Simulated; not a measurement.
# Re: response to strain

Re is deformed so: equal xx and yy strain of -1 %. What stress and forces result, by LAPW, PAW and all-electron datasets made for the crystal?

Computed with an electronic-structure code (DFT PBE, scalar-relativistic, unless a step's input says otherwise).

## 1. The system as given

Symmetry: Fm-3m, No. 225, cubic system. The conventional cell has a = 3.950 Å, b = 3.950 Å, c = 3.950 Å, α = 90.00°, β = 90.00°, γ = 90.00°. Re (site symmetry m-3m) is surrounded by 12 Re at 2.79 Å.

As a file:

```xyz
1
Lattice="0.0000 1.9750 1.9750 1.9750 0.0000 1.9750 1.9750 1.9750 0.0000" Properties=species:S:1:pos:R:3 pbc="T T T"
Re    0.0000    0.0000    0.0000
```

## 2. The deformed structure

Space group Fm-3m before, I4/mmm after.

## 3. Full-potential LAPW

The input, input.yaml:

```yaml
crystal:
  lattice:
    - [0.0, 1.95525, 1.975]
    - [1.95525, 0.0, 1.975]
    - [1.95525, 1.95525, 0.0]
  atoms:
    - { symbol: Re, position: [0.0, 0.0, 0.0] }
kpoints:
  mp_grid: { grid: [14, 14, 14] }
  band_path:
    path:
      - [0.0, 0.0, 0.0]
      - [0.0, 0.5, 0.5]
      - [0.25, 0.75, 0.5]
      - [0.0, 0.5, 0.0]
      - [0.0, 0.0, 0.0]
      - [0.5, 0.5, 0.0]
      - [0.3725125, 0.6274875, 0.0]
      - [-0.3725125, 0.3725125, 0.0]
      - [0.0, 0.0, 0.0]
    npoints: 5
scf:
  occupations: { method: fermi_dirac, width: 0.03 }
hamiltonian:
  xc: pbe
  pseudopotentials: { kind: all_electron, lapw: { basis_error: 0.001 } }
output:
  forces: true
  stress: true
  eigenvalues: true
```

Started as:

```console
$ dft run input.yaml --threads 1 --pin off --max-ram 3072MiB --backend cpu --events-out ev --progress --plain --runs-dir out
```

Log, shortened:

```text
LAPW: plane waves up to 8.483 Å⁻¹, error target 1.0e-3 eV per atom; small_component_spin mean_spin; Re in spheres of 1.383 Å, 39 of its electrons in bands, Dirac shells []
[...]
Pseudopotentials: kind: all_electron
Pseudopotential: Re, LAPW, valence charge 39, Koelling and Harmon's equation, gaussian nucleus
Functional definition: PBE
[...]
Crystal: 1 atoms, lattice volume = 15.101 Å³
Basis set: ecut = 274.18686280435435 eV, 169 PW (Γ), FFT grids on a1−a2, a2, a3, exchange–correlation at level 2
Bands: 24, of which v1, the nominal top of the filled ones, is band 20 counted from 1 (19 counted from 0)
Symmetry: 16 space group operations
Space group: I4/mmm (ITA 139), of the structure as read, at distance tolerance 2.5e-5 Å
k-points: 244 of 2744
[...]
SCF iter   1: F=—  HF=-454153.086419 eV  |F-HF|=—  |Δ(HF+E_count)|=         —  Δρ=3.07e-2  dr2=6.80e-2  ethr=1.73e-4  ⟨swp⟩=3.0  Hψ=37113  notcnv=0
[...]
the basis was enlarged: its passes take 146.1 KiB over the memory plan, 1 of 1 planned eigensolver slots
[...]
SCF iter   8: F=-454152.893056 eV  HF=-454152.893056 eV  |F-HF|=5.24e-9  |Δ(HF+E_count)|=   1.48e-7  Δρ=1.89e-5  dr2=4.12e-8  ethr=2.52e-9  ⟨swp⟩=2.0  Hψ=16984  notcnv=0
[...]
NSCF: frozen V_eff on 41 k-points
SCF converged after 8 iterations
Free energy (F): -454152.893056 eV
[...]
E sigma→0 (E₀):  -454152.891105 eV
Entropy (-TS):   -0.003901 eV (-3.901 meV/atom)
Fermi energy:    30.171226 eV
[...]
--- Forces (eV/Å), atoms counted from 1 ---
  atom   1  Re    -0.00000000    -0.00000000     0.00000000
[...]
--- Stress (GPa, compression-positive) ---
       -1.675596       0.000000       0.000000
        0.000000      -1.675596       0.000000
        0.000000       0.000000      -3.646935
  P = ⅓ Tr σ = -2.3327 GPa (-23.327 kbar)
--- Band table (eV; the first three rows and the last of 244) ---
  k-point 0: bands = ["-219.6167", "-219.6123", "-219.5983", "-219.5966", "-219.5966", "-49.8766", "-11.1948", "-11.1933", "-11.1933", "-7.0095", "-7.0095", "-7.0070", "-6.9961", "-6.9756", "-6.9739", "-6.9739", "20.2308", "28.2515", "28.3975", "28.3975", "31.3327", "31.5271", "43.1998", "48.4132"]
[...]
```

Run time: 28 s. Hardware: 1 thread of Arm Neoverse V2, shared host; peak memory 0.46 GiB.

This run gives: pressure -2.33 GPa; no gap.

## 4. Frozen-core PAW

The input, input.yaml:

```yaml
crystal:
  lattice:
    - [0.0, 1.95525, 1.975]
    - [1.95525, 0.0, 1.975]
    - [1.95525, 1.95525, 0.0]
  atoms:
    - { symbol: Re, position: [0.0, 0.0, 0.0] }
kpoints:
  mp_grid: { grid: [14, 14, 14] }
scf:
  occupations: { method: fermi_dirac, width: 0.03 }
hamiltonian:
  xc: pbe
  pseudopotentials: { kind: paw }
output:
  forces: true
  stress: true
  eigenvalues: true
  efg: { contact_densities: true }
```

Started as:

```console
$ dft run input.yaml --threads 1 --pin off --max-ram 3072MiB --backend cpu --events-out ev --progress --plain --runs-dir out
```

Log, shortened:

```text
Re: output.efg is read without spin–orbit coupling, which moves field gradients at and beside such atoms by some per cent and up to a factor of two; PAW files take it under magnetization.noncollinear and magnetization.spin_orbit
[...]
Pseudopotentials: kind: paw
Pseudopotential: Re, paw, valence charge 15, recommended cutoff 420 eV (normal)
[... 1 set-up line as earlier in the session ...]
[...]
Crystal: 1 atoms, lattice volume = 15.101 Å³
Basis set: ecut = 420 eV, 291 PW (Γ), exchange–correlation on 40×40×40 points (8 copies of the dense FFT grid, shifted against one another)
Bands: 12, of which v1, the nominal top of the filled ones, is band 8 counted from 1 (7 counted from 0)
[... 2 set-up lines as earlier in the session ...]
k-points: 244 of 2744
[...]
SCF converged after 6 iterations
Free energy (F): -10868.006950 eV
[...]
E sigma→0 (E₀):  -10868.005001 eV
Entropy (-TS):   -0.003897 eV (-3.897 meV/atom)
Fermi energy:    23.524326 eV
[...]
--- Forces (eV/Å), atoms counted from 1 ---
  atom   1  Re     0.00000000     0.00000000     0.00000000
[...]
--- Stress (GPa, compression-positive) ---
       -1.785179       0.000000       0.000000
        0.000000      -1.785179       0.000000
        0.000000       0.000000      -3.755128
  P = ⅓ Tr σ = -2.4418 GPa (-24.418 kbar)
--- PAW observables at the nuclei: V_zz in 10²¹ V/m², potentials from the cell's mean, atoms counted from 1 ---
  atom   1  Re V_zz =    -1.471658   η = 0.0000   by run symmetry: allowed
            electrostatic potential = -15143.200693 V   contact ρ = 9543528.613387 e/Å³
--- Band table (eV; the first three rows and the last of 244) ---
  k-point 0: bands = ["-56.5130", "-17.8349", "-17.8334", "-17.8334", "13.5845", "21.6042", "21.7503", "21.7503", "24.6858", "24.8801", "36.5555", "41.7693"]
[...]
```

It took 3.3 s on 1 thread of Arm Neoverse V2, shared host; peak memory 0.35 GiB.

This run gives: pressure -2.44 GPa; no gap; Vzz Re -1.47 (η = 0.00) (10²¹ V/m²).

## 5. All-electron PAW on datasets made for the crystal

input.yaml: that of step 4 with these lines changed.

```diff
@@ -13,3 +13,3 @@
   xc: pbe
-  pseudopotentials: { kind: paw }
+  pseudopotentials: { kind: all_electron, datasets: crystal }
 output:
```

Started as:

```console
$ dft run input.yaml --threads 1 --pin off --max-ram 3072MiB --backend cpu --events-out ev --progress --plain --runs-dir out
```

Log, shortened:

```text
[...]
Re: output.efg is read without spin–orbit coupling, which moves field gradients at and beside such atoms by some per cent and up to a factor of two; PAW files take it under magnetization.noncollinear and magnetization.spin_orbit
[...]
[... 1 set-up line as earlier in the session ...]
Pseudopotential: Re, paw, valence charge 29, recommended cutoff 260 eV (normal), Koelling and Harmon's equation, gaussian nucleus
[... 1 set-up line as earlier in the session ...]
[...]
Crystal: 1 atoms, lattice volume = 15.101 Å³
Basis set: ecut = 260 eV, 137 PW (Γ), exchange–correlation on 30×30×30 points (8 copies of the dense FFT grid, shifted against one another)
Bands: 12, of which v1, the nominal top of the filled ones, is band 8 counted from 1 (7 counted from 0)
[... 2 set-up lines as earlier in the session ...]
k-points: 244 of 2744
[...]
Fermi energy:    30.171280 eV
[...]
  The terms above E_closure are by the made datasets' own strengths, without shells solved beside the bands.
--- Forces (eV/Å), atoms counted from 1 ---
  atom   1  Re     0.00000000     0.00000000     0.00000000
[...]
--- Stress (GPa, compression-positive) ---
       -1.676416       0.000000       0.000000
        0.000000      -1.676416       0.000000
        0.000000       0.000000      -3.648970
  P = ⅓ Tr σ = -2.3339 GPa (-23.339 kbar)
  It holds what live shells' own plane waves past their cutoff add
--- PAW observables at the nuclei: V_zz in 10²¹ V/m², potentials from the cell's mean, atoms counted from 1 ---
  atom   1  Re V_zz =    -1.444082   η = 0.0000   by run symmetry: allowed
            electrostatic potential = -15143.116370 V   contact ρ = 9538634.834242 e/Å³
--- Band table (eV; the first three rows and the last of 244) ---
  k-point 0: bands = ["-49.8765", "-11.1948", "-11.1932", "-11.1932", "20.2308", "28.2514", "28.3975", "28.3975", "31.3328", "31.5273"]
[...]
```

It took 19 s on 1 thread of Arm Neoverse V2, shared host; peak memory 0.65 GiB.

In short: pressure -2.33 GPa; no gap; Vzz Re -1.44 (η = 0.00) (10²¹ V/m²).

## 6. Stress and forces compared

Stress (GPa, compression positive):

```csv
method,xx,yy,zz,yz,xz,xy
LAPW,-1.68,-1.68,-3.65,0.00,0.00,0.00
PAW,-1.79,-1.79,-3.76,0.00,0.00,0.00
crystal datasets,-1.68,-1.68,-3.65,0.00,0.00,0.00
```

```
          method  pressure (GPa)  Vzz Re (10²¹ V/m²)  SCF cycles, all passes
            LAPW           -2.33                   –                       8
             PAW           -2.44               -1.47                       6
crystal datasets           -2.33               -1.44                       7
```

## 7. Summary of results

| quantity | value |
| --- | --- |
| pressure | LAPW -2.33, PAW -2.44, crystal datasets -2.33 GPa |
| largest shear or deviatoric stress (LAPW) | 1.31 GPa |

**Reading.** The largest part of the stress beyond the pressure is 1.31 GPa in size, in the zz component. No run of the undeformed cell stands beside it, so the pressure holds what the given cell had before the change. PAW: stress within 0.11 GPa of LAPW. Crystal datasets: stress within 0.01 GPa of LAPW. Spin-orbit coupling is left out, though the cell holds Re; in elements this heavy it can shift bands and gaps by tenths of an eV.
